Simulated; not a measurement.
Runs of the program on ZrB. The structure is cubic, space group Fm-3m (No. 225). Conventional cell: a = 4.650 Å, b = 4.650 Å, c = 4.650 Å, α = 90.00°, β = 90.00°, γ = 90.00°. Zr (site symmetry m-3m) is surrounded by 6 B at 2.33 Å. Around B (site symmetry m-3m) lie 6 Zr at 2.33 Å.

| task | level | spin | cell | k mesh | cutoff (eV) | gap on the mesh (eV) | pressure (GPa) | relaxed volume (Å³/atom) |
| --- | --- | --- | --- | --- | --- | --- | --- | --- |
| single point | r2SCANh | off | as given | 5 × 5 × 5 | 500 | none | 37.0 | - |
| single point | PBE0 | SOC, no magnetisation | as given | 4 × 4 × 4 | 420 | none | 35.4 | - |
| relaxation of cell and atoms | PBE0 | off | relaxed | 5 × 5 × 5 | 420 | none | 0.0 | 14.63 |
| relaxation of cell and atoms | PBEsol0 | off | relaxed | 5 × 5 × 5 | 420 | none | 0.0 | 14.38 |
| single point | HF | off | as given | 5 × 5 × 5 | 420 | none | (a) | - |

Alike in all rows: potentials or basis built-in PAW; smearing fermi-dirac 0.05 eV; the mesh is coarse, so values aren't converged.

Question: Estimate the missing entries.

Answer: (a) 52.9.

Caveats: all runs use coarse meshes; the PAW data sets come from PBE, with cores solved anew for the run's functional, which leaves a small shift of forces and pressure; the thresholds are loose for stress (some runs); the pressure on the cell as given is tens of GPa (some runs); the plane-wave basis is chosen anew once the cell has moved, so the energies of steps on either side of that aren't comparable (some runs); the volume moved by over 15 % (some runs); the volume moved by +16 % from the deposited cell, more than functionals usually miss (some runs); the volume moved by +14 % from the deposited cell, more than functionals usually miss (some runs).

A k mesh can miss the band edges, and rows without SOC leave out spin-orbit coupling on Zr.

A gap of «none» marks a metal or a gap under the smearing width.

Wall times with 2 atoms in the input: HF single point, 10 s; r2SCANh single point, 13 s; PBE0 single point with spin-orbit coupling, 32 s; PBE0 cell relaxation, 60 s; PBEsol0 cell relaxation, 70 s. They ran on one NVIDIA H100 GPU, with 2 threads of AMD EPYC 7R13 (Zen 3). This isn't a like-for-like benchmark. The hosts were shared, and the program was a development build.
